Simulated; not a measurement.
# TiSi: a test of stability by relaxation and further scans, part 3 of 3

The task, for TiSi: break the symmetry and see whether a relaxation comes back and disturb the structure and relax it again.

DFT PBEsol, scalar-relativistic, plane waves, PAW. The steps go on from the part before.

## Step 8: Relaxation of the disturbed structure

Contents of input.yaml:

```yaml
crystal:
  lattice:
    - [1.8026697252, -2.066287628, 0.0]
    - [1.8026697252, 2.066287628, 0.0]
    - [0.0, 0.0, 3.7927044821]
  atoms:
    - { symbol: Ti, position: [0.5330666002, 0.6184159558, -0.0492950165] }
    - { symbol: Si, position: [-0.0330666002, -0.1184159558, 0.5492950165] }
basis:
  ecutwfc: 420
kpoints:
  mp_grid: { grid: [12, 12, 10] }
hamiltonian:
  xc: pbesol
scf:
  occupations: { method: gaussian, width: 0.15 }
output:
  forces: true
  stress: true
  eigenvalues: true
relax:
  adjacent_minimum: "off"
  f_tol: 0.01
  max_steps: 80
  cell: { stress_tol: 0.1 }
```

Started as:

```
$ dft run input.yaml --threads 1 --pin off --max-ram 2560MiB --backend cpu --events-out ev --progress --plain --runs-dir out
```

Standard output:

```text
Warning: RAYON_NUM_THREADS=1 ignored (pool sized by the plan → 1); use --threads N
Engine: dft, x86_64-unknown-linux-gnu
Pseudopotentials: kind: paw
Pseudopotential: Ti, paw, valence charge 12, recommended cutoff 420 eV (normal), Ti.paw
Pseudopotential: Si, paw, valence charge 4, recommended cutoff 420 eV (normal), Si.paw
Functional definition: PBEsol
  exchange = pbesol_x
  correlation = pbesol_c
Crystal: 2 atoms, lattice volume = 28.254 Å³
Basis set: ecut = 420 eV, 561 PW (Γ), exchange–correlation on 40×40×54 points (8 copies of the dense FFT grid, shifted against one another)
Bands: 12, of which v1, the nominal top of the filled ones, is band 8 counted from 1 (7 counted from 0)
Symmetry: 1 space group operations
Space group: P1 (ITA 1), of the structure as read, at distance tolerance 3.0e-5 Å
k-points: 724 of 1440 (time reversal used)
Non-local potential: Ti, projectors of the file, l = 0: 3, l = 1: 2, l = 2: 3, l = 3: 1
Non-local potential: Si, projectors of the file, l = 0: 2, l = 1: 2, l = 2: 2
PAW form: soft (Blöchl's): semilocal exchange-correlation on the pseudo side does not see the compensation charge
PAW frozen core: Ti, regenerated for the run's functional, and the local potential with it (the file was generated under x = pbe(κ = 0.804, μ = 0.2195149727645171), c = pbe(β = 0.06672455060314922))
PAW frozen core: Si, regenerated for the run's functional, and the local potential with it (the file was generated under x = pbe(κ = 0.804, μ = 0.2195149727645171), c = pbe(β = 0.06672455060314922))
PAW one-centre angular grid: Ti, 590 points (default); XC on 64 Gauss nodes
PAW one-centre angular grid: Si, 110 points (default); XC on 64 Gauss nodes
Initial density: superposition of atomic densities (neutral atoms: chi_scale 0, normalization atom), corrected by the library's trained network
Initial wavefunctions: pseudopotential atomic-orbital guess
Functional: x = pbesol(κ = 0.804, μ = 0.12345679012345678), c = pbesol(β = 0.046)
SCF iter   1: F=—  HF=-3094.386875 eV  |F-HF|=—  |Δ(HF+E_count)|=         —  Δρ=1.02e-2  dr2=1.98e-2  ethr=1.77e-3  ⟨swp⟩=5.0  Hψ=49817  notcnv=0
preconditioner: auto → none  [metal: Δε(μ)=0.009 eV  Ē_g=6.333 eV  σ=0.150 eV  W_gap=0.03  n_scr=6 (ndim 8)  ℏωp=19.8 eV  f_vac=0.000  D(μ)=0.82/eV (n_scr^D=2)  sad-step TF]
SCF iter   2: F=—  HF=-3094.381722 eV  |F-HF|=—  |Δ(HF+E_count)|=   5.15e-3  Δρ=5.05e-3  dr2=5.28e-3  ethr=1.23e-4  ⟨swp⟩=1.0  Hψ=14480  notcnv=0
SCF iter   3: F=—  HF=-3094.380209 eV  |F-HF|=—  |Δ(HF+E_count)|=   1.51e-3  Δρ=5.44e-4  dr2=1.21e-4  ethr=3.30e-5  ⟨swp⟩=2.9  Hψ=14286  notcnv=0
SCF iter   4: F=—  HF=-3094.380194 eV  |F-HF|=—  |Δ(HF+E_count)|=   1.48e-5  Δρ=2.91e-4  dr2=5.08e-5  ethr=7.59e-7  ⟨swp⟩=2.1  Hψ=12498  notcnv=0
SCF iter   5: F=—  HF=-3094.380204 eV  |F-HF|=—  |Δ(HF+E_count)|=   9.95e-6  Δρ=4.33e-5  dr2=2.48e-7  ethr=3.17e-7  ⟨swp⟩=2.0  Hψ=11308  notcnv=0
SCF iter   6: F=-3094.380204 eV  HF=-3094.380204 eV  |F-HF|=5.02e-9  |Δ(HF+E_count)|=   1.53e-7  Δρ=9.57e-6  dr2=1.19e-8  ethr=6.25e-10  ⟨swp⟩=5.0  Hψ=39444  notcnv=0
SCF 1 converged in 6 iterations: F = -3094.380204 eV  dr2 = 1.19e-8
relax step   1: F+E_penalty+E_count = -3094.38020431 eV  Δ(F+E_penalty+E_count) = +0.000e0 eV  max|allowed force component| = 7.215e0 eV/Å  Δτ_max = 0.0000 Å  P = +31.510 GPa  Ω = 28.254 Å³  (6 SCF iters, dr2 threshold 1.00e-7 eV, accepted)
Crystal: 2 atoms, lattice volume = 28.324 Å³
Basis set: ecut = 420 eV, 569 PW (Γ), exchange–correlation on 40×40×54 points (8 copies of the dense FFT grid, shifted against one another)
Initial density: handed on by an earlier stage of this run
Initial wavefunctions: those handed on with the density
SCF iter   1: F=—  HF=-3096.478616 eV  |F-HF|=—  |Δ(HF+E_count)|=         —  Δρ=3.83e-2  dr2=5.39e-1  ethr=3.10e-3  ⟨swp⟩=5.0  Hψ=44784  notcnv=0
preconditioner: auto → none  [metal: Δε(μ)=0.005 eV  Ē_g=6.416 eV  σ=0.150 eV  W_gap=0.02  n_scr=6 (ndim 8)  ℏωp=19.7 eV  f_vac=0.000  D(μ)=0.82/eV (n_scr^D=2)]
SCF iter   2: F=—  HF=-3096.326337 eV  |F-HF|=—  |Δ(HF+E_count)|=   1.52e-1  Δρ=1.32e-2  dr2=3.78e-2  ethr=3.10e-3  ⟨swp⟩=2.3  Hψ=18431  notcnv=0
SCF iter   3: F=—  HF=-3096.317599 eV  |F-HF|=—  |Δ(HF+E_count)|=   8.74e-3  Δρ=6.05e-3  dr2=3.84e-3  ethr=2.36e-4  ⟨swp⟩=2.1  Hψ=11919  notcnv=0
SCF iter   4: F=—  HF=-3096.317891 eV  |F-HF|=—  |Δ(HF+E_count)|=   2.92e-4  Δρ=2.40e-3  dr2=5.55e-4  ethr=2.40e-5  ⟨swp⟩=1.0  Hψ=8688  notcnv=0
SCF iter   5: F=—  HF=-3096.317981 eV  |F-HF|=—  |Δ(HF+E_count)|=   9.02e-5  Δρ=4.02e-4  dr2=1.47e-5  ethr=3.47e-6  ⟨swp⟩=2.0  Hψ=11670  notcnv=0
SCF iter   6: F=—  HF=-3096.317993 eV  |F-HF|=—  |Δ(HF+E_count)|=   1.20e-5  Δρ=4.83e-5  dr2=1.79e-7  ethr=1.25e-9  ⟨swp⟩=3.3  Hψ=38155  notcnv=0
SCF iter   7: F=-3096.317993 eV  HF=-3096.317993 eV  |F-HF|=3.60e-10  |Δ(HF+E_count)|=   1.34e-7  Δρ=4.21e-6  dr2=1.54e-9  ethr=1.12e-9  ⟨swp⟩=2.0  Hψ=30806  notcnv=0
SCF 2 converged in 7 iterations: F = -3096.317993 eV  dr2 = 1.54e-9
relax step   2: F+E_penalty+E_count = -3096.31799302 eV  Δ(F+E_penalty+E_count) = -1.938e0 eV  max|allowed force component| = 1.558e0 eV/Å  Δτ_max = 0.1994 Å  P = +5.617 GPa  Ω = 28.324 Å³  energy of the carried Pulay correction = -1.323e-5 eV  (7 SCF iters, dr2 threshold 2.00e-7 eV, accepted)
Crystal: 2 atoms, lattice volume = 27.570 Å³
Basis set: ecut = 420 eV, 551 PW (Γ), exchange–correlation on 40×40×54 points (8 copies of the dense FFT grid, shifted against one another)
iter 1 solved again at ethr=6.00e-4 eV; its pass at ethr=3.10e-3 eV (dr2=9.61e-2 eV) is discarded
SCF iter   1: F=—  HF=-3096.600164 eV  |F-HF|=—  |Δ(HF+E_count)|=         —  Δρ=1.96e-2  dr2=9.64e-2  ethr=6.00e-4  ⟨swp⟩=1.0  Hψ=59151  notcnv=0
preconditioner: auto → none  [metal: Δε(μ)=0.011 eV  Ē_g=6.507 eV  σ=0.150 eV  W_gap=0.04  n_scr=6 (ndim 8)  ℏωp=20.0 eV  f_vac=0.000  D(μ)=1.04/eV (n_scr^D=6)]
SCF iter   2: F=—  HF=-3096.572530 eV  |F-HF|=—  |Δ(HF+E_count)|=   2.76e-2  Δρ=7.72e-3  dr2=7.10e-3  ethr=6.00e-4  ⟨swp⟩=2.0  Hψ=14043  notcnv=0
SCF iter   3: F=—  HF=-3096.571641 eV  |F-HF|=—  |Δ(HF+E_count)|=   8.90e-4  Δρ=3.22e-3  dr2=9.62e-4  ethr=4.44e-5  ⟨swp⟩=2.4  Hψ=12687  notcnv=0
SCF iter   4: F=—  HF=-3096.571718 eV  |F-HF|=—  |Δ(HF+E_count)|=   7.74e-5  Δρ=8.59e-4  dr2=4.94e-5  ethr=6.01e-6  ⟨swp⟩=2.5  Hψ=12358  notcnv=0
SCF iter   5: F=—  HF=-3096.571750 eV  |F-HF|=—  |Δ(HF+E_count)|=   3.25e-5  Δρ=6.50e-5  dr2=4.39e-7  ethr=3.09e-7  ⟨swp⟩=2.0  Hψ=13090  notcnv=0
SCF iter   6: F=-3096.571751 eV  HF=-3096.571751 eV  |F-HF|=2.08e-9  |Δ(HF+E_count)|=   4.75e-8  Δρ=1.73e-5  dr2=2.70e-8  ethr=1.25e-9  ⟨swp⟩=5.0  Hψ=40580  notcnv=0
SCF 3 converged in 6 iterations: F = -3096.571751 eV  dr2 = 2.70e-8
relax step   3: F+E_penalty+E_count = -3096.57175053 eV  Δ(F+E_penalty+E_count) = -2.538e-1 eV  max|allowed force component| = 6.251e-1 eV/Å  Δτ_max = 0.1301 Å  P = +5.507 GPa  Ω = 27.570 Å³  energy of the carried Pulay correction = +1.323e-4 eV  (6 SCF iters, dr2 threshold 2.00e-7 eV, accepted)
[... 12 lines left out ...]
relax step   4: F+E_penalty+E_count = -3096.61861847 eV  Δ(F+E_penalty+E_count) = -4.687e-2 eV  max|allowed force component| = 3.500e-1 eV/Å  Δτ_max = 0.0326 Å  P = +2.917 GPa  Ω = 27.888 Å³  energy of the carried Pulay correction = +7.046e-5 eV  (6 SCF iters, dr2 threshold 2.00e-7 eV, accepted)
[... 11 lines left out ...]
relax step   5: F+E_penalty+E_count = -3096.63973938 eV  Δ(F+E_penalty+E_count) = -2.112e-2 eV  max|allowed force component| = 1.073e-2 eV/Å  Δτ_max = 0.0384 Å  P = +0.194 GPa  Ω = 28.278 Å³  energy of the carried Pulay correction = -4.455e-6 eV  (6 SCF iters, dr2 threshold 2.00e-7 eV, accepted)
[... 11 lines left out ...]
relax step   6: F+E_penalty+E_count = -3096.64071935 eV  Δ(F+E_penalty+E_count) = -9.800e-4 eV  max|allowed force component| = 7.300e-4 eV/Å  Δτ_max = 0.0027 Å  P = -0.032 GPa  Ω = 28.260 Å³  energy of the carried Pulay correction = -1.052e-6 eV  (6 SCF iters, dr2 threshold 2.00e-7 eV, accepted)
[... 13 lines left out ...]
relax step   7: F+E_penalty+E_count = -3096.64079020 eV  Δ(F+E_penalty+E_count) = -7.085e-5 eV  max|allowed force component| = 1.812e-4 eV/Å  Δτ_max = 0.0001 Å  P = -0.027 GPa  Ω = 28.256 Å³  energy of the carried Pulay correction = -2.317e-7 eV  (6 SCF iters, dr2 threshold 6.33e-8 eV, accepted)
[... 12 lines left out ...]
relax step   8: F+E_penalty+E_count = -3096.64087123 eV  Δ(F+E_penalty+E_count) = -8.103e-5 eV  max|allowed force component| = 2.807e-3 eV/Å  Δτ_max = 0.0003 Å  P = +0.037 GPa  Ω = 28.238 Å³  energy of the carried Pulay correction = +3.164e-6 eV  (6 SCF iters, dr2 threshold 4.43e-8 eV, accepted)
Initial wavefunctions: pseudopotential atomic-orbital guess (no wavefunctions were taken with the density)
iter 1 solved again at ethr=4.05e-8 eV; its pass at ethr=3.10e-3 eV (dr2=6.48e-6 eV) is discarded
SCF iter   1: F=—  HF=-3096.640909 eV  |F-HF|=—  |Δ(HF+E_count)|=         —  Δρ=1.89e-6  dr2=6.42e-10  ethr=4.05e-8  ⟨swp⟩=2.9  Hψ=69186  notcnv=0
eigensolver tolerance schedule: the retry pair's looser diagonalisation over-reported the residual by 10089.09 of it (diagonalisation noise at 0.15 of the residual, at the tolerance the schedule requests for it); recorded, not acted on — ethr = c·dr2/N_el stays at c = 1.0e-1
preconditioner: auto → none  [metal: Δε(μ)=0.011 eV  Ē_g=6.372 eV  σ=0.150 eV  W_gap=0.04  n_scr=6 (ndim 8)  ℏωp=19.8 eV  f_vac=0.000  D(μ)=1.07/eV (n_scr^D=6)]
SCF iter   2: F=—  HF=-3096.640868 eV  |F-HF|=—  |Δ(HF+E_count)|=   4.10e-5  Δρ=1.11e-6  dr2=3.50e-10  ethr=4.01e-12  ⟨swp⟩=2.9  Hψ=16051  notcnv=0
SCF iter   3: F=—  HF=-3096.640868 eV  |F-HF|=—  |Δ(HF+E_count)|=  2.64e-11  Δρ=7.38e-7  dr2=9.98e-11  ethr=2.19e-12  ⟨swp⟩=1.0  Hψ=8714  notcnv=0
iter 4 did not close the SCF: its close was put off for the readings that it lacked (scf_convergence_deferred on its scf_iter line)
SCF iter   4: F=-3096.640868 eV  HF=-3096.640868 eV  |F-HF|=3.64e-12  |Δ(HF+E_count)|=  1.82e-11  Δρ=1.21e-7  dr2=4.75e-12  ethr=1.00e-12  ⟨swp⟩=2.1  Hψ=10499  notcnv=0
iter 5 did not close the SCF: its close was put off for the readings that it lacked (scf_convergence_deferred on its scf_iter line)
SCF iter   5: F=-3096.640868 eV  HF=-3096.640868 eV  |F-HF|=9.09e-13  |Δ(HF+E_count)|=  1.82e-12  Δρ=8.37e-8  dr2=3.01e-12  ethr=1.00e-12  ⟨swp⟩=1.0  Hψ=8688  notcnv=0
iter 6 did not close the SCF: its close was put off for the readings that it lacked (scf_convergence_deferred on its scf_iter line)
SCF iter   6: F=-3096.640868 eV  HF=-3096.640868 eV  |F-HF|=4.55e-13  |Δ(HF+E_count)|=    0.00e0  Δρ=4.54e-8  dr2=8.14e-13  ethr=1.00e-12  ⟨swp⟩=1.0  Hψ=8688  notcnv=0
iter 7 did not close the SCF: its close was put off for the readings that it lacked (scf_convergence_deferred on its scf_iter line)
SCF iter   7: F=-3096.640868 eV  HF=-3096.640868 eV  |F-HF|=9.09e-13  |Δ(HF+E_count)|=    0.00e0  Δρ=1.75e-8  dr2=9.71e-14  ethr=1.00e-12  ⟨swp⟩=1.0  Hψ=8688  notcnv=0
SCF iter   8: F=-3096.640868 eV  HF=-3096.640868 eV  |F-HF|=9.09e-13  |Δ(HF+E_count)|=    0.00e0  Δρ=2.57e-9  dr2=1.95e-15  ethr=1.00e-12  ⟨swp⟩=1.1  Hψ=20336  notcnv=0
SCF 9 converged in 8 iterations: F = -3096.640868 eV  dr2 = 1.95e-15
relax step   9: F+E_penalty+E_count = -3096.64086792 eV  Δ(F+E_penalty+E_count) = +3.317e-6 eV  max|allowed force component| = 2.803e-3 eV/Å  Δτ_max = 0.0000 Å  P = +0.034 GPa  Ω = 28.238 Å³  stress off target by 4.90e-2 GPa  SCF on the basis re-selected at this cell (its energy is not comparable with the rows above)  (8 SCF iters)
basis re-selected at this cell: Δ(F+E_penalty+E_count) = +3.317e-6 eV, ΔP = -0.003 GPa vs the last step (what re-selecting the basis moved, of the pressure what is left beyond the Pulay correction that the steps carried, after the strain that the cell walked since its last selection, with what the two solves' SCF thresholds leave and, on support functions, any second-order correction that the steps lacked; it is no measure of the basis error at this ecutwfc). This SCF's stress stands 4.90e-2 GPa from its target on what of the cell is left free (relax.cell.stress_tol is 1.00e-1 GPa) and its largest allowed force component is 2.80e-3 eV/Å (relax.f_tol is 1.00e-2 eV/Å): within both
SCF converged after 8 iterations
Free energy (F): -3096.640868 eV
Harris-Foulkes:  -3096.640868 eV  (|F-HF|=9.09e-13)
Internal energy: -3096.628787 eV  (E = F + TS)
E sigma→0 (E₀):  -3096.634828 eV
Entropy (-TS):   -0.012081 eV (-6.040 meV/atom)
Fermi energy:    13.883766 eV
--- Per-component energies (eV) ---
  E_band       = -119.700286
  E_kinetic    = 318.238924
  E_local      = -943.519443  (includes V_loc(G=0)·N_el)
  E_nonlocal   = 35.329427
  E_hartree    = 408.122226
  E_xc         = -154.156012
  E_vxc        = -172.016533  (∫ρ·V_xc dr)
  E_paw        = -1522.006275  (= ΣΔE_a)
  E_vpaw       = -173.977240  (= ΣTr[D̂ρ^β])
  E_aug_tail   = 0.000125  (compensation charges beyond the density's cutoff)
  E_ewald      = -1238.808704
  E_core_change = 0.170945  (= ΣΔE_core)
  E_smearing   = -0.012081  (= −TS)
  E_closure    = 0.000000  (closes the sum)
  Σ components = -3096.640868   (vs F -3096.640868, Δ=0.00e0)
--- Forces (eV/Å), atoms counted from 1 ---
  atom   1  Ti     0.00240968     0.00040640    -0.00280332
  atom   2  Si    -0.00240968    -0.00040640     0.00280333
  max |Σ_I F_I| component: 1.04e-8 eV/Å
--- Stress (GPa, compression-positive) ---
        0.043310       0.002133       0.012577
        0.002133       0.044683      -0.000010
        0.012577      -0.000010       0.015068
  P = ⅓ Tr σ = 0.0344 GPa (0.344 kbar)
--- Band table (eV; the first three rows and the last of 724) ---
  k-point 0: bands = ["-42.5207", "-19.0503", "-18.5868", "-18.4743", "1.8777", "11.2878", "12.0344", "12.6051", "15.6475", "16.2618", "17.0025", "19.3502"]
  k-point 1: bands = ["-42.5205", "-19.0549", "-18.5866", "-18.4741", "1.9748", "10.5219", "12.6317", "12.6427", "15.5101", "16.1782", "17.0089", "19.6242"]
  k-point 2: bands = ["-42.5200", "-19.0671", "-18.5861", "-18.4737", "2.2512", "9.4196", "12.7034", "13.3336", "15.2077", "15.9826", "17.0254", "20.3251"]
  k-point 723: bands = ["-42.3516", "-19.1156", "-19.0414", "-18.9168", "8.9072", "9.8738", "10.2803", "10.9879", "16.0762", "16.3405", "16.6923", "18.0437"]
--- Relaxed structure (8 steps of the walk, 8 accepted, 1 SCFs on fresh bases) ---
  F+E_penalty+E_count = -3096.64086792 eV   max|allowed force component| = 2.803e-3 eV/Å   (the final SCF, on the basis selected at the relaxed cell)
  cell:  # Å, volume = 28.2378 Å³
    - [1.804824112276444, -2.0630527593846066, -6.984400243369795e-5]
    - [1.8047797305052298, 2.06301403985968, -6.952000547154779e-5]
    - [-0.0001466065830131481, 2.9735084164519975e-7, 3.791976297735437]
  atoms:
    - { symbol: Ti, position: [0.49998289449620265, 0.4999096443212992, 4.3218268385684545e-5] }
    - { symbol: Si, position: [1.7105503797453892e-5, 9.035567870087737e-5, 0.49995678173161423] }
```

Wall time 76 s (1 thread of AMD EPYC 9R45 (Zen 5), shared host); peak memory 0.7 GiB.

The steps of the relaxation:

```csv
step,E - E(step 1) (eV/cell),largest force component (eV/Å),pressure (GPa),volume (Å³)
1,0.0000,7.2151,31.51,28.25
2,-1.9378,1.5585,5.62,28.32
3,-2.1915,0.6251,5.51,27.57
4,-2.2384,0.3500,2.92,27.89
5,-2.2595,0.0107,0.19,28.28
6,-2.2605,0.0007,-0.03,28.26
7,-2.2606,0.0002,-0.03,28.26
8,-2.2607,0.0028,0.04,28.24
9,-2.2607,0.0028,0.03,28.24
```

Step 1 is the start. Step 9 repeats the geometry before it on a plane-wave basis chosen anew for that cell, so its energy need not be comparable with the rows above.

|  | before | after | change |
| --- | --- | --- | --- |
| a (Å) | 2.742 | 2.741 | 0.0 % |
| b (Å) | 2.742 | 2.741 | 0.0 % |
| c (Å) | 3.793 | 3.792 | 0.0 % |
| γ (°) | 97.80 | 97.64 | -0.2 % |
| volume (Å³/atom) | 14.13 | 14.12 | -0.1 % |
| shortest distance (Å) | 2.005 | 2.617 | +30.5 % |
| space group (0.01 Å) | P1 | Cmmm | changed |

## Step 9: Results

This closing draws on all 3 parts. Changes of volume or cell count from the first structure of part 1.

| quantity | value |
| --- | --- |
| cost of the disturbance (test of stability by relaxation, step 3) | 22.5 meV/atom |
| end of the relaxation, from the reference (test of stability by relaxation, step 3) | -0.0 meV/atom |
| final space group (test of stability by relaxation, step 3) | Cmmm (tolerance 0.05 Å; reference Cmmm) |
| volume change (test of stability by relaxation, step 3) | -0.05 % |
| cost of the disturbance (symmetry broken, then relaxed, step 6) | 1130.3 meV/atom |
| end of the relaxation, from the reference (symmetry broken, then relaxed, step 6) | -0.0 meV/atom |
| final space group (symmetry broken, then relaxed, step 6) | Cmmm (tolerance 0.05 Å; reference Cmmm) |
| volume change (symmetry broken, then relaxed, step 6) | -0.06 % |

**Reading.** Test of stability by relaxation, step 3: the relaxation returns to the undisturbed structure, within 1.5 meV/atom: a sign of a true local minimum against this disturbance. Symmetry broken, then relaxed, step 6: it comes back to the reference (within 1.5 meV/atom), so the structure resists this disturbance.
